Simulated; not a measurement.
# TiOF (doublet): geometry optimisation

Where does this start of TiOF (doublet) end when it is relaxed?

Method: UKS PBE0/def2-TZVP; program: unnamed code, Gaussian basis.

## Step 1: Starting geometry

3 atoms, charge 0, spin multiplicity 2.

Atoms are counted from 1 here; the program's logs count them from 0.

Bond lengths: Ti1–O2 1.610 Å, Ti1–F3 1.730 Å. Angles: O2–Ti1–F3 135.4°.

As a file:

```xyz
3
FOTi
Ti    0.00757    0.08423   -0.26660
O    -0.02129    1.56256    0.37033
F    -0.00114   -1.52812    0.35983
```

The start was built by rule and, where that kept it together, relaxed with GFN2-xTB. Sticks and bond lists go by distance. 

## Step 2: Relaxation

Input file in.yaml:

```yaml
crystal:
  periodic: [false, false, false]
  atoms:
    - {symbol: Ti, position_ang: [0.007568, 0.084227, -0.266600]}
    - {symbol: O, position_ang: [-0.021293, 1.562564, 0.370333]}
    - {symbol: F, position_ang: [-0.001137, -1.528117, 0.359832]}
basis:
  gaussian: {orbitals: def2-TZVP}
magnetization: {spin_polarized: true, initial_magnetization: 1}
hamiltonian: {xc: pbe0}
relax: {f_tol: 0.004, max_steps: 80}
```

Command:

```console
$ dft run in.yaml --threads 1 --pin off --events-out ev --progress --plain --max-ram 2176MiB
```

Output:

```text
Functional definition: PBE0
  name "PBE0"
  cite "Adamo & Barone, J. Chem. Phys. 110, 6158 (1999) doi:10.1063/1.478522"
  cite "Perdew, Burke & Ernzerhof, Phys. Rev. Lett. 77, 3865 (1996) doi:10.1103/PhysRevLett.77.3865"
  parent pbe
  parameter a = 0.25
  parameter kappa = 0.804
  parameter beta = 0.06672455060314922
  exchange = (1 - a)*pbe_x(kappa = kappa, mu = beta*pi^2/3) + a*exact_x
  correlation = pbe_c(beta = beta)
773 factors; their error is unknown
mean field evaluation 1: about -27861.3727 eV, gradient 5.7e1 eV
mean field evaluation 2: about -27629.9274 eV, gradient 2.3e2 eV
mean field evaluation 4: about -27871.4256 eV, gradient 1.7e1 eV
mean field evaluation 8: about -27872.3707 eV, gradient 7.7e-1 eV
mean field evaluation 16: about -27872.5484 eV, gradient 1.0e-2 eV
mean field evaluation 32: about -27872.5484 eV, gradient 3.9e-6 eV
mean field -27872.54837095 eV, -1024.2972599405 hartree, gradient 3.9e-6 eV, S^2 0.756027; 3 other end points of the search recorded, 0 dependent functions left out
the calculation of the forces begins
reference -27872.54840965 eV, -1024.2972613629 hartree; 20, 19 occupied and 87, 88 virtual orbitals, 773 factors
relax step   1: F+E_penalty+E_count = -27872.54837095 eV  Δ(F+E_penalty+E_count) = +0.000e0 eV  max|allowed force component| = 3.102e0 eV/Å  Δτ_max = 0.0000 Å  (108 SCF iters, accepted)
these checks for a lower state are left out or cut short: starts, cluster_reference, orbital_swaps, neighbouring_geometries, increment
773 factors; their error is unknown
mean field -27872.72136458 eV, -1024.3036173390 hartree, gradient 7.8e-6 eV, S^2 0.756728; 0 other end points of the search recorded, 0 dependent functions left out
the calculation of the forces begins
reference -27872.72140305 eV, -1024.3036187531 hartree; 20, 19 occupied and 87, 88 virtual orbitals, 773 factors
relax step   2: F+E_penalty+E_count = -27872.72136458 eV  Δ(F+E_penalty+E_count) = -1.730e-1 eV  max|allowed force component| = 1.179e0 eV/Å  Δτ_max = 0.0421 Å  (62 SCF iters, accepted)
these checks for a lower state are left out or cut short: starts, cluster_reference, orbital_swaps, neighbouring_geometries, increment
773 factors; their error is unknown
mean field evaluation 64: about -27872.7589 eV, gradient 1.7e-3 eV
mean field -27872.75889888 eV, -1024.3049966992 hartree, gradient 8.3e-6 eV, S^2 0.756996; 0 other end points of the search recorded, 0 dependent functions left out
the calculation of the forces begins
reference -27872.75893717 eV, -1024.3049981063 hartree; 20, 19 occupied and 87, 88 virtual orbitals, 773 factors
relax step   3: F+E_penalty+E_count = -27872.75889888 eV  Δ(F+E_penalty+E_count) = -3.753e-2 eV  max|allowed force component| = 3.628e-1 eV/Å  Δτ_max = 0.0386 Å  (61 SCF iters, accepted)
these checks for a lower state are left out or cut short: starts, cluster_reference, orbital_swaps, neighbouring_geometries, increment
773 factors; their error is unknown
mean field -27872.76119958 eV, -1024.3050812484 hartree, gradient 7.8e-6 eV, S^2 0.756761; 0 other end points of the search recorded, 0 dependent functions left out
the calculation of the forces begins
reference -27872.76123785 eV, -1024.3050826549 hartree; 20, 19 occupied and 87, 88 virtual orbitals, 773 factors
relax step   4: F+E_penalty+E_count = -27872.76119958 eV  Δ(F+E_penalty+E_count) = -2.301e-3 eV  max|allowed force component| = 6.853e-2 eV/Å  Δτ_max = 0.0100 Å  (60 SCF iters, accepted)
these checks for a lower state are left out or cut short: starts, cluster_reference, orbital_swaps, neighbouring_geometries, increment
773 factors; their error is unknown
mean field evaluation 96: about -27872.7618 eV, gradient 2.4e-5 eV
mean field -27872.76182451 eV, -1024.3051042142 hartree, gradient 5.8e-6 eV, S^2 0.756726; 0 other end points of the search recorded, 0 dependent functions left out
the calculation of the forces begins
reference -27872.76186276 eV, -1024.3051056199 hartree; 20, 19 occupied and 87, 88 virtual orbitals, 773 factors
relax step   5: F+E_penalty+E_count = -27872.76182451 eV  Δ(F+E_penalty+E_count) = -6.249e-4 eV  max|allowed force component| = 7.658e-2 eV/Å  Δτ_max = 0.0070 Å  (60 SCF iters, accepted)
these checks for a lower state are left out or cut short: starts, cluster_reference, orbital_swaps, neighbouring_geometries, increment
773 factors; their error is unknown
mean field -27872.76275599 eV, -1024.3051384456 hartree, gradient 7.1e-6 eV, S^2 0.756639; 0 other end points of the search recorded, 0 dependent functions left out
the calculation of the forces begins
reference -27872.76279421 eV, -1024.3051398500 hartree; 20, 19 occupied and 87, 88 virtual orbitals, 773 factors
relax step   6: F+E_penalty+E_count = -27872.76275599 eV  Δ(F+E_penalty+E_count) = -9.315e-4 eV  max|allowed force component| = 2.902e-2 eV/Å  Δτ_max = 0.0208 Å  (58 SCF iters, accepted)
these checks for a lower state are left out or cut short: starts, cluster_reference, orbital_swaps, neighbouring_geometries, increment
773 factors; their error is unknown
mean field -27872.76278391 eV, -1024.3051394715 hartree, gradient 3.0e-6 eV, S^2 0.756621; 0 other end points of the search recorded, 0 dependent functions left out
the calculation of the forces begins
reference -27872.76282213 eV, -1024.3051408762 hartree; 20, 19 occupied and 87, 88 virtual orbitals, 773 factors
relax step   7: F+E_penalty+E_count = -27872.76278391 eV  Δ(F+E_penalty+E_count) = -2.792e-5 eV  max|allowed force component| = 5.050e-3 eV/Å  Δτ_max = 0.0010 Å  (53 SCF iters, accepted)
these checks for a lower state are left out or cut short: starts, cluster_reference, orbital_swaps, neighbouring_geometries, increment
773 factors; their error is unknown
mean field evaluation 128: about -27872.7628 eV, gradient 1.5e-5 eV
mean field -27872.76278474 eV, -1024.3051395020 hartree, gradient 2.3e-6 eV, S^2 0.756620; 0 other end points of the search recorded, 0 dependent functions left out
the calculation of the forces begins
reference -27872.76282296 eV, -1024.3051409066 hartree; 20, 19 occupied and 87, 88 virtual orbitals, 773 factors
relax step   8: F+E_penalty+E_count = -27872.76278474 eV  Δ(F+E_penalty+E_count) = -8.281e-7 eV  max|allowed force component| = 5.097e-5 eV/Å  Δτ_max = 0.0001 Å  (46 SCF iters, accepted)
773 factors; their error is unknown
mean field evaluation 160: about -27872.7628 eV, gradient 5.2e-5 eV
mean field -27872.76278474 eV, -1024.3051395020 hartree, gradient 2.3e-6 eV, S^2 0.756620; 4 other end points of the search recorded, 0 dependent functions left out
the calculation of the forces begins
reference -27872.76282296 eV, -1024.3051409066 hartree; 20, 19 occupied and 87, 88 virtual orbitals, 773 factors
Total energy: -27872.76282296 eV, -1024.3051409066 hartree
Atom 0 at     0.010577     0.121516    -0.373391 Å, force     0.000001    -0.000051    -0.000029 eV/Å
Atom 1 at    -0.022550     1.527706     0.419014 Å, force    -0.000001     0.000031     0.000029 eV/Å
Atom 2 at    -0.002889    -1.530548     0.417942 Å, force    -0.000000     0.000020     0.000000 eV/Å
Dipole moment:     0.035185    -0.080688    -1.139770 e Å
```

Run time: 50 s. Hardware: 1 thread of Intel Xeon 6975P-C, shared host; peak memory 0.34 GiB.

Energy and force along the way:

| step | energy from step 1 (eV) | largest force component (eV/Å) |
| --- | --- | --- |
| 1 | 0.0000 | 3.1020 |
| 2 | -0.1730 | 1.1793 |
| 3 | -0.2105 | 0.3628 |
| 4 | -0.2128 | 0.0685 |
| 5 | -0.2135 | 0.0766 |
| 6 | -0.2144 | 0.0290 |
| 7 | -0.2144 | 0.0050 |
| 8 | -0.2144 | 0.0001 |

Bond lengths before and after, largest changes first:

| bond | before (Å) | after (Å) | change (Å) |
| --- | --- | --- | --- |
| Ti1–F3 | 1.730 | 1.832 | +0.102 |
| Ti1–O2 | 1.610 | 1.614 | +0.004 |

Mulliken charges at the end point, from the report:

| atom | value (e) |
| --- | --- |
| Ti1 | 1.15 |
| O2 | -0.59 |
| F3 | -0.56 |

At the end: Bond lengths: Ti1–O2 1.614 Å, Ti1–F3 1.832 Å. Angles: O2–Ti1–F3 125.0°.

## Step 3: Results

| quantity | value |
| --- | --- |
| steps | 8 |
| energy gained | 0.214 eV |
| shift from the start (rms) | 0.081 Å |
| total energy | -27872.7628 eV |
| dipole moment | 5.49 D |
| ⟨S²⟩ | 0.757 |

What this shows: The bonds of the start are those of the end. Ti1–F3 went from 1.730 to 1.832 Å. No vibrations were run, so this is a stationary point, not a proven minimum, and this spin need not be the ground state's.
